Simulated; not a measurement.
**NiO2: convergence and cost**

The task, for NiO2: test the k-point mesh shifted by half a step.

Computed with an electronic-structure code (DFT PBEsol, scalar-relativistic, plane waves, PAW, unless a step's input says otherwise).

1 further run of the same task is left out (set aside as unsound or not needed). Runs told in other sessions of the task aren't counted.

### Step 1. The starting structure

It takes space group C2/m (No. 12, monoclinic). Conventional cell: a = 4.875 Å, b = 2.814 Å, c = 4.802 Å, α = 90.00°, β = 109.55°, γ = 90.00°. Ni (site symmetry 2/m) has 6 O at 1.92 to 1.95 Å in its first shell of neighbours. O (site symmetry m) is surrounded by 3 Ni at 1.92 to 1.95 Å.

Cell or atoms stand a little off a more symmetric structure (R-3m at a tolerance of 0.3 Å), so results at this geometry aren't those of that ideal crystal.

Structure file:

```cif
data_structure
_symmetry_space_group_name_H-M 'C2/m'
_symmetry_Int_Tables_number 12
_cell_length_a 4.8754
_cell_length_b 2.8141
_cell_length_c 4.8023
_cell_angle_alpha 90.000
_cell_angle_beta 109.554
_cell_angle_gamma 90.000
_cell_volume 62.09
loop_
_atom_site_label
_atom_site_type_symbol
_atom_site_symmetry_multiplicity
_atom_site_Wyckoff_symbol
_atom_site_fract_x
_atom_site_fract_y
_atom_site_fract_z
_atom_site_occupancy
Ni1 Ni 2 a 0.00000 0.00000 0.00000 1
O1 O 4 i 0.73800 0.00000 0.23100 1
```

The structure comes from the Crystallography Open Database; it is used as listed.

### Step 2. The base run, which the others are set against

The input, input.yaml:

```yaml
crystal:
  lattice:
    - [2.4377, -1.40705, 0.0]
    - [2.4377, 1.40705, 0.0]
    - [-1.60732, 0.0, 4.52531]
  atoms:
    - { symbol: Ni, position: [0.0, 0.0, 0.0] }
    - { symbol: O, position: [0.738, 0.738, 0.231] }
    - { symbol: O, position: [0.262, 0.262, 0.769] }
basis:
  ecutwfc: 420
kpoints:
  mp_grid: { grid: [12, 12, 6] }
hamiltonian:
  xc: pbesol
scf:
  occupations: { method: gaussian, width: 0.02 }
output:
  forces: true
  stress: true
  eigenvalues: true
  populations: true
```


### Step 3. K-point mesh shifted by half a step: 6×6×4

input.yaml, as its differences from that of step 2:

```diff
@@ -12,3 +12,3 @@
 kpoints:
-  mp_grid: { grid: [12, 12, 6] }
+  mp_grid: { grid: [6, 6, 4], shift: [0.5, 0.5, 0.5] }
 hamiltonian:
@@ -21,2 +21 @@
   eigenvalues: true
-  populations: true
```

The run is started by

```
dft run input.yaml --threads 1 --pin off --max-ram 2560MiB --backend cpu --events-out ev --progress --plain --runs-dir out
```

The program printed (excerpt; [...] marks lines left out):

```text
Warning: RAYON_NUM_THREADS=1 ignored (pool sized by the plan → 1); use --threads N
[...]
Pseudopotentials: kind: paw
Pseudopotential: Ni, paw, valence charge 18, recommended cutoff 420 eV (normal), Ni.paw
Pseudopotential: O, paw, valence charge 6, recommended cutoff 420 eV (normal), O.paw
Functional definition: PBEsol
[...]
Crystal: 3 atoms, lattice volume = 31.043 Å³
Basis set: ecut = 420 eV, 613 PW (Γ), exchange–correlation on 40×40×72 points (8 copies of the dense FFT grid, shifted against one another)
Bands: 19, of which v1, the nominal top of the filled ones, is band 15 counted from 1 (14 counted from 0)
Symmetry: 4 space group operations
Space group: C2/m (ITA 12), of the structure as read, at distance tolerance 3.1e-5 Å
k-points: 42 of 144
[...]
SCF iter   1: F=—  HF=-6923.558990 eV  |F-HF|=—  |Δ(HF+E_count)|=         —  Δρ=1.61e-2  dr2=5.72e-2  ethr=1.77e-3  ⟨swp⟩=5.1  Hψ=3407  notcnv=0
[...]
SCF iter   7: F=-6923.543514 eV  HF=-6923.543514 eV  |F-HF|=6.22e-8  |Δ(HF+E_count)|=   1.26e-7  Δρ=1.81e-5  dr2=8.18e-8  ethr=3.33e-10  ⟨swp⟩=5.9  Hψ=3643  notcnv=0
[...]
SCF converged after 7 iterations
Free energy (F): -6923.543514 eV
[...]
E sigma→0 (E₀):  -6923.543514 eV
Fermi energy:    7.648745 eV
[...]
--- Forces (eV/Å), atoms counted from 1 ---
  atom   1  Ni     0.00000000     0.00000000     0.00000000
  atom   2  O      0.20187119     0.00000000    -2.10391748
  atom   3  O     -0.20187119    -0.00000000     2.10391748
[...]
--- Stress (GPa, compression-positive) ---
      -16.148904      -0.000000       2.131010
       -0.000000     -15.060168       0.000000
        2.131018       0.000000     -20.899302
  P = ⅓ Tr σ = -17.3695 GPa (-173.695 kbar)
--- Band table (eV; the first three rows and the last of 42) ---
  k-point 0: bands = ["-96.4054", "-56.9445", "-56.9132", "-56.8155", "-11.5446", "-9.7571", "1.8625", "2.5652", "2.5734", "5.1457", "5.2307", "6.2051", "6.3079", "6.5045", "7.0888", "8.9387", "9.1894", "15.1548", "18.2687"]
[...]
```

Run time: 4.5 s. Hardware: 1 thread of Intel Xeon at 2.50GHz (Skylake/Cascade Lake), shared host; peak memory 0.32 GiB.

This run gives -2307.8478 eV/atom at zero smearing, pressure -17.37 GPa, largest force 2.114 eV/Å and a gap of 0.83 eV on the mesh.

### Step 4. K-point mesh shifted by half a step: 8×8×4

input.yaml, as its differences from that of step 3:

```diff
@@ -12,3 +12,3 @@
 kpoints:
-  mp_grid: { grid: [6, 6, 4], shift: [0.5, 0.5, 0.5] }
+  mp_grid: { grid: [8, 8, 4], shift: [0.5, 0.5, 0.5] }
 hamiltonian:
```

The run is started by

```
dft run input.yaml --threads 1 --pin off --max-ram 2560MiB --backend cpu --events-out ev --progress --plain --runs-dir out
```

The program printed (excerpt; [...] marks lines left out):

```text
Warning: RAYON_NUM_THREADS=1 ignored (pool sized by the plan → 1); use --threads N
[...]
[... 4 set-up lines as earlier in the session ...]
[...]
Crystal: 3 atoms, lattice volume = 31.043 Å³
Basis set: ecut = 420 eV, 613 PW (Γ), exchange–correlation on 40×40×72 points (8 copies of the dense FFT grid, shifted against one another)
Bands: 19, of which v1, the nominal top of the filled ones, is band 15 counted from 1 (14 counted from 0)
[... 2 set-up lines as earlier in the session ...]
k-points: 72 of 256
[...]
SCF iter   1: F=—  HF=-6923.558770 eV  |F-HF|=—  |Δ(HF+E_count)|=         —  Δρ=1.61e-2  dr2=5.70e-2  ethr=1.77e-3  ⟨swp⟩=5.1  Hψ=5825  notcnv=0
[...]
SCF iter   7: F=-6923.543310 eV  HF=-6923.543310 eV  |F-HF|=6.86e-8  |Δ(HF+E_count)|=   1.30e-7  Δρ=1.88e-5  dr2=8.83e-8  ethr=3.33e-10  ⟨swp⟩=5.8  Hψ=6317  notcnv=0
[...]
SCF converged after 7 iterations
Free energy (F): -6923.543310 eV
[...]
E sigma→0 (E₀):  -6923.543310 eV
Fermi energy:    7.695208 eV
[...]
--- Forces (eV/Å), atoms counted from 1 ---
  atom   1  Ni     0.00000000     0.00000000     0.00000000
  atom   2  O      0.20355284     0.00000000    -2.10624089
  atom   3  O     -0.20355284    -0.00000000     2.10624089
[...]
--- Stress (GPa, compression-positive) ---
      -16.130961      -0.000000       2.144221
       -0.000000     -15.075459       0.000000
        2.144230       0.000000     -20.906362
  P = ⅓ Tr σ = -17.3709 GPa (-173.709 kbar)
--- Band table (eV; the first three rows and the last of 72) ---
  k-point 0: bands = ["-96.4055", "-56.9445", "-56.9120", "-56.8152", "-11.5889", "-9.7486", "1.7928", "2.5556", "2.5848", "5.2640", "5.2885", "6.2536", "6.3589", "6.4699", "7.0431", "9.0109", "9.2055", "14.9701", "18.1382"]
[...]
```

Run time: 5.9 s. Hardware: 1 thread of Intel Xeon at 2.50GHz (Skylake/Cascade Lake), shared host; peak memory 0.35 GiB.

Result: -2307.8478 eV/atom at zero smearing, pressure -17.37 GPa, largest force 2.116 eV/Å and a gap of 0.85 eV on the mesh.

### Step 5. K-point mesh shifted by half a step set to 10×10×6

input.yaml, as its differences from that of step 4:

```diff
@@ -12,3 +12,3 @@
 kpoints:
-  mp_grid: { grid: [8, 8, 4], shift: [0.5, 0.5, 0.5] }
+  mp_grid: { grid: [10, 10, 6], shift: [0.5, 0.5, 0.5] }
 hamiltonian:
```

The run is started by

```
dft run input.yaml --threads 1 --pin off --max-ram 2560MiB --backend cpu --events-out ev --progress --plain --runs-dir out
```

The program printed (excerpt; [...] marks lines left out):

```text
Warning: RAYON_NUM_THREADS=1 ignored (pool sized by the plan → 1); use --threads N
[...]
[... 4 set-up lines as earlier in the session ...]
[...]
Crystal: 3 atoms, lattice volume = 31.043 Å³
Basis set: ecut = 420 eV, 613 PW (Γ), exchange–correlation on 40×40×72 points (8 copies of the dense FFT grid, shifted against one another)
Bands: 19, of which v1, the nominal top of the filled ones, is band 15 counted from 1 (14 counted from 0)
[... 2 set-up lines as earlier in the session ...]
k-points: 165 of 600
[...]
SCF iter   1: F=—  HF=-6923.558762 eV  |F-HF|=—  |Δ(HF+E_count)|=         —  Δρ=1.61e-2  dr2=5.69e-2  ethr=1.77e-3  ⟨swp⟩=5.2  Hψ=13359  notcnv=0
[...]
SCF iter   7: F=-6923.543327 eV  HF=-6923.543327 eV  |F-HF|=5.73e-8  |Δ(HF+E_count)|=   1.16e-7  Δρ=1.73e-5  dr2=7.66e-8  ethr=3.33e-10  ⟨swp⟩=5.8  Hψ=14270  notcnv=0
[...]
SCF converged after 7 iterations
Free energy (F): -6923.543327 eV
[...]
E sigma→0 (E₀):  -6923.543327 eV
Fermi energy:    7.638327 eV
[...]
--- Forces (eV/Å), atoms counted from 1 ---
  atom   1  Ni     0.00000000     0.00000000     0.00000000
  atom   2  O      0.20367661     0.00000000    -2.10721099
  atom   3  O     -0.20367661    -0.00000000     2.10721099
[...]
--- Stress (GPa, compression-positive) ---
      -16.135930      -0.000000       2.145501
       -0.000000     -15.072819       0.000000
        2.145509       0.000000     -20.898022
  P = ⅓ Tr σ = -17.3689 GPa (-173.689 kbar)
--- Band table (eV; the first three rows and the last of 165) ---
  k-point 0: bands = ["-96.4057", "-56.9443", "-56.9115", "-56.8155", "-11.6309", "-9.7108", "1.6744", "2.5441", "2.5929", "5.3168", "5.3193", "6.3482", "6.4624", "6.4907", "6.9797", "9.0421", "9.2062", "14.7406", "18.1077"]
[...]
```

Run time: 13 s. Hardware: 1 thread of Intel Xeon at 2.50GHz (Skylake/Cascade Lake), shared host; peak memory 0.39 GiB.

Result: -2307.8478 eV/atom at zero smearing, pressure -17.37 GPa, largest force 2.117 eV/Å and a gap of 0.72 eV on the mesh.

### Step 6. What the k-point mesh shifted by half a step changes

Energies are per atom, extrapolated to zero smearing, and count from the base run (12×12×6 mesh through Γ, Gaussian smearing of 0.02 eV). Pressure is positive in compression.

| shifted mesh | ΔE (meV/atom) | pressure (GPa) | largest change of a force component (eV/Å) | gap on the mesh (eV) | irreducible points | SCF cycles | CPU time |
| --- | --- | --- | --- | --- | --- | --- | --- |
| 6×6×4 | -0.07 | -17.37 | 0.003 | 0.825 | 42 | 7 | 4.4 s |
| 8×8×4 | 0.00 | -17.37 | 0.001 | 0.850 | 72 | 7 | 5.8 s |
| 10×10×6 | -0.01 | -17.37 | 0.000 | 0.725 | 165 | 7 | 13 s |

Times: CPU seconds on a shared machine, a rough guide.

### Step 7. Summary of results

| quantity | value |
| --- | --- |
| largest energy shift, k-point mesh shifted by half a step | -0.07 meV/atom at 6×6×4 |

What this shows: The densest shifted mesh lands 0.01 meV/atom from the base run. The listed cell is far from this method's equilibrium (-17.4 GPa, forces up to 2.12 eV/Å), so its values are not those of the relaxed crystal.

No run allows spin polarisation, though the cell holds Ni.
